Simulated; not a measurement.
# Rh: a line through an energy map

One line of a two-coordinate grid on Rh (Fm-3m, No. 225; 1 atom in the cell): c/a of the conventional cell is varied, at volume per atom = 11.82 Å³.

Method: DFT LDA, scalar-relativistic, plane waves, PAW.

23 further runs of the same task are left out: 23 set aside as unsound or not needed.

### Step 1. The structure to begin with

The structure is cubic, space group Fm-3m (No. 225). Conventional cell: a = 3.754 Å, b = 3.754 Å, c = 3.754 Å, α = 90.00°, β = 90.00°, γ = 90.00°. Around Rh (site symmetry m-3m) lie 12 Rh at 2.65 Å.

As a file:

```
CELL_PARAMETERS angstrom
0.00000 1.87704 1.87704
1.87704 0.00000 1.87704
1.87704 1.87704 0.00000
ATOMIC_POSITIONS crystal
Rh 0.00000 0.00000 0.00000
```

This cell was relaxed beforehand with the same method: volume 13.23 Å³/atom, gap on the mesh none (metal).

### Step 2. Plan of the line

The energy is mapped over volume and the cell's shape.

- volume per atom: 7 values from 11.11 to 15.34 Å³
- c/a of the conventional cell: 9 values from 0.629 to 1.167

Nothing else is relaxed (symmetry fixes all fractional coordinates). Energies count from the relaxed crystal. Points are written as (first, second).

### Step 3. Grid point (11.82 Å³, 0.680)

Contents of input.yaml:

```yaml
crystal:
  lattice:
    - [0.0, 2.0560850355, 1.3975209987]
    - [2.0560850355, 0.0, 1.3975209987]
    - [2.0560850355, 2.0560850355, 0.0]
  atoms:
    - { symbol: Rh, position: [0.0, 0.0, 0.0] }
basis:
  ecutwfc: 420
kpoints:
  mp_grid: { grid: [22, 22, 22] }
hamiltonian:
  xc: lda
  pseudopotentials: { kind: paw, paw: { folder: soft_1 } }
scf:
  occupations: { method: gaussian, width: 0.15 }
output:
  forces: true
  stress: true
  eigenvalues: true
```

Started as:

```
$ dft run input.yaml --threads 1 --pin off --max-ram 2048MiB --backend cpu --events-out ev --progress --plain --runs-dir out
```

Log, shortened:

```text
Warning: <dir> the record states the generating functional pbe (its physics header spells it `PBE`), which answers neither for hamiltonian.xc's functional nor for the lda family's — results may be inconsistent (PPs are generated against a specific XC)
Warning: RAYON_NUM_THREADS=1 ignored (pool sized by the plan → 1); use --threads N
[...]
Pseudopotentials: kind: paw
Pseudopotential: Rh, paw, valence charge 17, recommended cutoff 420 eV (normal), <dir>
Functional definition: SPW92
[...]
Crystal: 1 atoms, lattice volume = 11.816 Å³
Basis set: ecut = 420 eV, 225 PW (Γ)
Bands: 13, of which v1, the nominal top of the filled ones, is band 9 counted from 1 (8 counted from 0)
Symmetry: 16 space group operations
Space group: I4/mmm (ITA 139), of the structure as read, at distance tolerance 2.3e-5 Å
k-points: 834 of 10648
[...]
SCF iter   1: F=—  HF=-6278.470399 eV  |F-HF|=—  |Δ(HF+E_count)|=         —  Δρ=1.12e-1  dr2=1.24e0  ethr=3.10e-3  ⟨swp⟩=4.9  Hψ=55536  notcnv=0
[...]
SCF iter   6: F=-6278.036473 eV  HF=-6278.036473 eV  |F-HF|=3.78e-8  |Δ(HF+E_count)|=   3.87e-7  Δρ=2.45e-5  dr2=3.79e-8  ethr=5.88e-10  ⟨swp⟩=6.0  Hψ=50625  notcnv=0
[...]
SCF converged after 6 iterations
Free energy (F): -6278.036473 eV
[...]
E sigma→0 (E₀):  -6278.026284 eV
Entropy (-TS):   -0.020379 eV (-20.379 meV/atom)
Fermi energy:    26.546422 eV
[...]
--- Forces (eV/Å), atoms counted from 1 ---
  atom   1  Rh     0.00000000    -0.00000000    -0.00000000
[...]
--- Stress (GPa, compression-positive) ---
       63.371971       0.000000      -0.000000
        0.000000      63.371971      -0.000000
       -0.000000      -0.000000      44.767462
  P = ⅓ Tr σ = 57.1705 GPa (571.705 kbar)
--- Band table (eV; the first three rows and the last of 834) ---
  k-point 0: bands = ["-52.3087", "-19.6427", "-19.5385", "-19.5385", "17.6147", "22.5159", "22.9359", "22.9359", "25.5536", "26.2499", "44.5143", "44.5143", "45.4509"]
[...]
```

It took 14 s on 1 thread of Arm Neoverse N1, shared host; peak memory 0.38 GiB.

On the map this point reads 658 meV/atom.

### Step 4. The run at (11.82 Å³, 0.734)

input.yaml, as its differences from that of step 3:

```diff
@@ -2,5 +2,5 @@
   lattice:
-    - [0.0, 2.0560850355, 1.3975209987]
-    - [2.0560850355, 0.0, 1.3975209987]
-    - [2.0560850355, 2.0560850355, 0.0]
+    - [0.0, 2.0038059083, 1.4713946785]
+    - [2.0038059083, 0.0, 1.4713946785]
+    - [2.0038059083, 2.0038059083, 0.0]
   atoms:
```

Started as:

```
$ dft run input.yaml --threads 1 --pin off --max-ram 2048MiB --backend cpu --events-out ev --progress --plain --runs-dir out
```

Log, shortened:

```text
[...]
SCF converged after 6 iterations
Free energy (F): -6278.035846 eV
[...]
E sigma→0 (E₀):  -6278.025401 eV
Entropy (-TS):   -0.020890 eV (-20.890 meV/atom)
Fermi energy:    26.554935 eV
[...]
--- Forces (eV/Å), atoms counted from 1 ---
  atom   1  Rh     0.00000000     0.00000000     0.00000000
[...]
--- Stress (GPa, compression-positive) ---
       50.803405       0.000000       0.000000
        0.000000      50.803405       0.000000
        0.000000       0.000000      69.930287
  P = ⅓ Tr σ = 57.1790 GPa (571.790 kbar)
--- Band table (eV; the first three rows and the last of 834) ---
  k-point 0: bands = ["-52.3091", "-19.6013", "-19.6013", "-19.5188", "17.6145", "22.6663", "22.6663", "23.0516", "25.5985", "26.2059", "44.2593", "45.1076", "45.1076"]
[...]
```

It took 14 s on 1 thread of Arm Neoverse N1, shared host; peak memory 0.38 GiB.

Energy on the map's scale: 659 meV/atom.

### Step 5. Point (11.82 Å³, 0.793)

input.yaml, as its differences from that of step 4:

```diff
@@ -2,5 +2,5 @@
   lattice:
-    - [0.0, 2.0038059083, 1.4713946785]
-    - [2.0038059083, 0.0, 1.4713946785]
-    - [2.0038059083, 2.0038059083, 0.0]
+    - [0.0, 1.952926628, 1.5490614014]
+    - [1.952926628, 0.0, 1.5490614014]
+    - [1.952926628, 1.952926628, 0.0]
   atoms:
```

Started as:

```
$ dft run input.yaml --threads 1 --pin off --max-ram 2048MiB --backend cpu --events-out ev --progress --plain --runs-dir out
```

Log, shortened:

```text
[...]
SCF converged after 6 iterations
Free energy (F): -6278.156547 eV
[...]
E sigma→0 (E₀):  -6278.147954 eV
Entropy (-TS):   -0.017186 eV (-17.186 meV/atom)
Fermi energy:    26.637035 eV
[...]
--- Forces (eV/Å), atoms counted from 1 ---
  atom   1  Rh     0.00000000     0.00000000    -0.00000000
[...]
--- Stress (GPa, compression-positive) ---
       40.805697       0.000000      -0.000000
        0.000000      40.805697      -0.000000
       -0.000000      -0.000000      82.727004
  P = ⅓ Tr σ = 54.7795 GPa (547.795 kbar)
--- Band table (eV; the first three rows and the last of 834) ---
  k-point 0: bands = ["-52.3624", "-19.6652", "-19.6652", "-19.5441", "17.6146", "22.5001", "22.5001", "23.6388", "24.9252", "26.4801", "43.3739", "45.7944", "45.7944"]
[...]
```

Wall time 14 s (1 thread of Arm Neoverse N1, shared host); peak memory 0.39 GiB.

That is 538 meV/atom from the zero.

### Step 6. Grid point (11.82 Å³, 0.857)

input.yaml, as its differences from that of step 5:

```diff
@@ -2,5 +2,5 @@
   lattice:
-    - [0.0, 1.952926628, 1.5490614014]
-    - [1.952926628, 0.0, 1.5490614014]
-    - [1.952926628, 1.952926628, 0.0]
+    - [0.0, 1.903283348, 1.6309235009]
+    - [1.903283348, 0.0, 1.6309235009]
+    - [1.903283348, 1.903283348, 0.0]
   atoms:
```

Started as:

```
$ dft run input.yaml --threads 1 --pin off --max-ram 2048MiB --backend cpu --events-out ev --progress --plain --runs-dir out
```

Log, shortened:

```text
[...]
SCF converged after 6 iterations
Free energy (F): -6278.322133 eV
[...]
E sigma→0 (E₀):  -6278.315390 eV
Entropy (-TS):   -0.013485 eV (-13.485 meV/atom)
Fermi energy:    26.730931 eV
[...]
--- Forces (eV/Å), atoms counted from 1 ---
  atom   1  Rh     0.00000000     0.00000000     0.00000000
[...]
--- Stress (GPa, compression-positive) ---
       37.511705       0.000000       0.000000
        0.000000      37.511705       0.000000
        0.000000       0.000000      79.489474
  P = ⅓ Tr σ = 51.5043 GPa (515.043 kbar)
--- Band table (eV; the first three rows and the last of 834) ---
  k-point 0: bands = ["-52.4208", "-19.7148", "-19.7148", "-19.6195", "17.6136", "22.4712", "22.4712", "24.2413", "24.2618", "26.4298", "42.7654", "46.5817", "46.5817"]
[...]
```

It took 14 s on 1 thread of Arm Neoverse N1, shared host; peak memory 0.38 GiB.

That is 373 meV/atom from the zero.

### Step 7. The run at (11.82 Å³, 0.926)

input.yaml, as its differences from that of step 6:

```diff
@@ -2,5 +2,5 @@
   lattice:
-    - [0.0, 1.903283348, 1.6309235009]
-    - [1.903283348, 0.0, 1.6309235009]
-    - [1.903283348, 1.903283348, 0.0]
+    - [0.0, 1.8549124135, 1.7170924212]
+    - [1.8549124135, 0.0, 1.7170924212]
+    - [1.8549124135, 1.8549124135, 0.0]
   atoms:
```

Started as:

```
$ dft run input.yaml --threads 1 --pin off --max-ram 2048MiB --backend cpu --events-out ev --progress --plain --runs-dir out
```

Log, shortened:

```text
Warning: <dir> the record states the generating functional pbe (its physics header spells it `PBE`), which answers neither for hamiltonian.xc's functional nor for the lda family's — results may be inconsistent (PPs are generated against a specific XC)
Warning: RAYON_NUM_THREADS=1 ignored (pool sized by the plan → 1); use --threads N
[...]
[... 3 set-up lines as earlier in the session ...]
[...]
Crystal: 1 atoms, lattice volume = 11.816 Å³
Basis set: ecut = 420 eV, 225 PW (Γ)
Bands: 13, of which v1, the nominal top of the filled ones, is band 9 counted from 1 (8 counted from 0)
[... 2 set-up lines as earlier in the session ...]
k-points: 834 of 10648
[...]
SCF iter   1: F=—  HF=-6278.977370 eV  |F-HF|=—  |Δ(HF+E_count)|=         —  Δρ=1.23e-1  dr2=1.49e0  ethr=3.10e-3  ⟨swp⟩=5.0  Hψ=56922  notcnv=0
[...]
SCF iter   6: F=-6278.455568 eV  HF=-6278.455568 eV  |F-HF|=3.08e-9  |Δ(HF+E_count)|=   2.68e-8  Δρ=1.03e-5  dr2=5.01e-9  ethr=5.88e-10  ⟨swp⟩=6.0  Hψ=48191  notcnv=0
[...]
SCF converged after 6 iterations
Free energy (F): -6278.455568 eV
[...]
E sigma→0 (E₀):  -6278.449768 eV
Entropy (-TS):   -0.011601 eV (-11.601 meV/atom)
Fermi energy:    26.778497 eV
[...]
--- Forces (eV/Å), atoms counted from 1 ---
  atom   1  Rh     0.00000000     0.00000000    -0.00000000
[...]
--- Stress (GPa, compression-positive) ---
       40.108687       0.000000      -0.000000
        0.000000      40.108687      -0.000000
       -0.000000      -0.000000      66.069739
  P = ⅓ Tr σ = 48.7624 GPa (487.624 kbar)
--- Band table (eV; the first three rows and the last of 834) ---
  k-point 0: bands = ["-52.4595", "-19.7410", "-19.7410", "-19.6893", "17.6116", "22.5939", "22.5939", "23.5506", "24.9053", "26.1040", "42.4095", "47.4559", "47.4559"]
[...]
```

It took 14 s on 1 thread of Arm Neoverse N1, shared host; peak memory 0.38 GiB.

On the map this point reads 239 meV/atom.

### Step 8. Grid point (11.82 Å³, 1.000)

input.yaml, as its differences from that of step 7:

```diff
@@ -2,5 +2,5 @@
   lattice:
-    - [0.0, 1.8549124135, 1.7170924212]
-    - [1.8549124135, 0.0, 1.7170924212]
-    - [1.8549124135, 1.8549124135, 0.0]
+    - [0.0, 1.8077852096, 1.8077852096]
+    - [1.8077852096, 0.0, 1.8077852096]
+    - [1.8077852096, 1.8077852096, 0.0]
   atoms:
@@ -20 +20,5 @@
   eigenvalues: true
+  write_density: true
+  write_potential: true
+  elf: true
+  volumetric_format: npy
```

Started as:

```
$ dft run input.yaml --threads 1 --pin off --max-ram 2048MiB --backend cpu --events-out ev --progress --plain --runs-dir out
```

Log, shortened:

```text
[...]
SCF converged after 6 iterations
Free energy (F): -6278.506900 eV
[...]
E sigma→0 (E₀):  -6278.500971 eV
Entropy (-TS):   -0.011857 eV (-11.857 meV/atom)
Fermi energy:    26.794536 eV
[...]
--- Forces (eV/Å), atoms counted from 1 ---
  atom   1  Rh    -0.00000000     0.00000000    -0.00000000
[...]
--- Stress (GPa, compression-positive) ---
       47.663293      -0.000000       0.000000
       -0.000000      47.663293       0.000000
        0.000000       0.000000      47.663293
  P = ⅓ Tr σ = 47.6633 GPa (476.633 kbar)
--- Band table (eV; the first three rows and the last of 328) ---
  k-point 0: bands = ["-52.4697", "-19.7358", "-19.7358", "-19.7358", "17.6102", "22.8660", "22.8660", "22.8660", "25.5537", "25.5537", "42.2939", "48.3852", "48.3852"]
[...]
```

Wall time 7.2 s (1 thread of Arm Neoverse N1, shared host); peak memory 0.31 GiB.

The maps below are laid out on this run's own conventional cell (a, b, c = 3.616, 3.616, 3.616 Å).

Density in a lattice plane of the grid's cell (edges 3.62 and 3.62 Å, at 0.000 of the third edge), which holds Rh.

Ten even steps from ' ' (0.21 e/Å³) to '@' (14.91 e/Å³):
```
%%%%**==::..                          ..::==**%%
****==--::..                          ..::--==**
==----::..                              ..::----
::....                                      ....
                                                
                    ....::....                  
                ..::----==----::..              
              ..::--==******==--::..            
              ..::==**%%%%%%**==::..            
              ..--++##@@@@@@##++--..            
              ..::==**%%%%%%**==::..            
              ..::--==******==--::..            
                ..::----==----::..              
                    ....::....                  
                                                
::....                                      ....
==----::..                              ..::----
****==--::..                          ..::--==**
%%%%**==::..                          ..::==**%%
@@@@##++--..                          ..--++##@@
```
Columns run along the first of these edges and rows up along the second, over one cell in 24 and 20 even steps from the bottom left corner. Atoms in the plane (fractional): Rh at (0.00, 0.00), Rh at (0.50, 0.50).

ELF in the same plane.

Ten even steps from ' ' (0.19) to '@' (0.77):
```
@@@@%%%%##==::..                  ..::==**%%%%@@
@@%%%%##++--..                      ..--++##%%%%
####**++--::..                      ..::--++**##
++++==--::......                  ......::--==++
--::::..............::::--::::..............::::
          ......::--==++++++==--::......        
            ..::--++**######**++--::..          
            ..--++##%%%%@@%%%%##++--..          
          ..::==##%%%%@@@@@@%%%%**==::..        
          ..--++##%%@@@@@@@@@@%%##++--..        
          ..::==**%%%%@@@@@@%%%%##==::..        
            ..--++##%%%%@@%%%%##++--..          
            ..::--++**######**++--::..          
          ......::--==++++++==--::......        
--::::..............::::--::::..............::::
++++==--::......                  ......::--==++
####**++--::..                      ..::--++**##
@@%%%%##++--..                      ..--++##%%%%
@@@@%%%%**==::..                  ..::==##%%%%@@
@@@@@@%%##++--..                  ..--++##%%@@@@
```
Columns run along the first of these edges and rows up along the second, over one cell in 24 and 20 even steps from the bottom left corner. Atoms in the plane (fractional): Rh at (0.00, 0.00), Rh at (0.50, 0.50).

Both are smooth fields of the valence electrons: close to the nuclei they are not physical.

Energy on the map's scale: 188 meV/atom.

### Step 9. Grid point (11.82 Å³, 1.080)

Contents of input.yaml:

```yaml
crystal:
  lattice:
    - [0.0, 1.7618355554, 1.9033109505]
    - [1.7618355554, 0.0, 1.9033109505]
    - [1.7618355554, 1.7618355554, 0.0]
  atoms:
    - { symbol: Rh, position: [0.0, 0.0, 0.0] }
basis:
  ecutwfc: 420
kpoints:
  mp_grid: { grid: [22, 22, 22] }
hamiltonian:
  xc: lda
  pseudopotentials: { kind: paw, paw: { folder: soft_1 } }
scf:
  occupations: { method: gaussian, width: 0.15 }
output:
  forces: true
  stress: true
  eigenvalues: true
```

Started as:

```
$ dft run input.yaml --threads 1 --pin off --max-ram 2048MiB --backend cpu --events-out ev --progress --plain --runs-dir out
```

Log, shortened:

```text
[...]
SCF converged after 6 iterations
Free energy (F): -6278.449748 eV
[...]
E sigma→0 (E₀):  -6278.444012 eV
Entropy (-TS):   -0.011472 eV (-11.472 meV/atom)
Fermi energy:    26.786472 eV
[...]
--- Forces (eV/Å), atoms counted from 1 ---
  atom   1  Rh     0.00000000    -0.00000000    -0.00000000
[...]
--- Stress (GPa, compression-positive) ---
       59.212554       0.000000       0.000000
        0.000000      59.212554       0.000000
        0.000000       0.000000      28.616217
  P = ⅓ Tr σ = 49.0138 GPa (490.138 kbar)
--- Band table (eV; the first three rows and the last of 834) ---
  k-point 0: bands = ["-52.4613", "-19.7639", "-19.7034", "-19.7034", "17.6130", "22.1885", "23.2690", "23.2690", "24.8403", "26.1898", "42.4043", "46.6634", "49.3348"]
[...]
```

Wall time 14 s (1 thread of Arm Neoverse N1, shared host); peak memory 0.38 GiB.

That is 245 meV/atom from the zero.

### Step 10. Point (11.82 Å³, 1.167)

input.yaml, as its differences from that of step 9:

```diff
@@ -2,5 +2,5 @@
   lattice:
-    - [0.0, 1.7618355554, 1.9033109505]
-    - [1.7618355554, 0.0, 1.9033109505]
-    - [1.7618355554, 1.7618355554, 0.0]
+    - [0.0, 1.7170774188, 2.0038293477]
+    - [1.7170774188, 0.0, 2.0038293477]
+    - [1.7170774188, 1.7170774188, 0.0]
   atoms:
```

Started as:

```
$ dft run input.yaml --threads 1 --pin off --max-ram 2048MiB --backend cpu --events-out ev --progress --plain --runs-dir out
```

Log, shortened:

```text
Warning: <dir> the record states the generating functional pbe (its physics header spells it `PBE`), which answers neither for hamiltonian.xc's functional nor for the lda family's — results may be inconsistent (PPs are generated against a specific XC)
Warning: RAYON_NUM_THREADS=1 ignored (pool sized by the plan → 1); use --threads N
[...]
[... 3 set-up lines as earlier in the session ...]
[...]
Crystal: 1 atoms, lattice volume = 11.816 Å³
Basis set: ecut = 420 eV, 239 PW (Γ)
Bands: 13, of which v1, the nominal top of the filled ones, is band 9 counted from 1 (8 counted from 0)
[... 2 set-up lines as earlier in the session ...]
k-points: 834 of 10648
[...]
SCF iter   1: F=—  HF=-6278.768211 eV  |F-HF|=—  |Δ(HF+E_count)|=         —  Δρ=1.19e-1  dr2=1.41e0  ethr=3.10e-3  ⟨swp⟩=5.0  Hψ=54854  notcnv=0
[...]
SCF iter   6: F=-6278.277317 eV  HF=-6278.277317 eV  |F-HF|=6.19e-9  |Δ(HF+E_count)|=   1.42e-7  Δρ=1.36e-5  dr2=9.04e-9  ethr=5.88e-10  ⟨swp⟩=6.1  Hψ=48290  notcnv=0
[...]
SCF converged after 6 iterations
Free energy (F): -6278.277317 eV
[...]
E sigma→0 (E₀):  -6278.270868 eV
Entropy (-TS):   -0.012899 eV (-12.899 meV/atom)
Fermi energy:    26.765241 eV
[...]
--- Forces (eV/Å), atoms counted from 1 ---
  atom   1  Rh     0.00000000    -0.00000000     0.00000000
[...]
--- Stress (GPa, compression-positive) ---
       73.156728       0.000000       0.000000
        0.000000      73.156728      -0.000000
        0.000000       0.000000      14.241048
  P = ⅓ Tr σ = 53.5182 GPa (535.182 kbar)
--- Band table (eV; the first three rows and the last of 834) ---
  k-point 0: bands = ["-52.4453", "-19.7719", "-19.6507", "-19.6507", "17.6246", "21.5152", "23.7821", "23.7821", "24.0368", "26.7932", "42.7288", "45.2321", "50.2550"]
[...]
```

Run time: 13 s. Hardware: 1 thread of Arm Neoverse N1, shared host; peak memory 0.38 GiB.

That is 418 meV/atom from the zero.

### Step 11. Results

```
c/a of the conventional cell  step  energy (meV/atom)  slope (meV/atom per unit)  pressure (GPa)
                       0.629     –                564                       1870            55.9
                       0.680     3                658                       1346            57.2
                       0.734     4                659                      −1281            57.2
                       0.793     5                538                      −2598            54.8
                       0.857     6                373                      −2409            51.5
                       0.926     7                239                      −1379            48.8
                       1.000     8                188                          0            47.7
                       1.080     9                245                       1392            49.0
                       1.167    10                418                       2482            53.5
```

Energies count from the relaxed crystal. Rows without a step come from runs not printed here or follow by symmetry. Slopes come from the forces (and the stress, where the cell changes), not from differences of energies.

What this shows: Along the line the energy is lowest at 1.000, 188 meV/atom from the zero. Energies and slopes round the minimum, fitted together, put the minimum at 0.9999, with a curvature of about 18000 meV/atom per (unit)². The highest point computed, at 0.734, lies 471 meV/atom above the lowest. This is one cut through a surface in two coordinates; the map's lowest point lies off it.
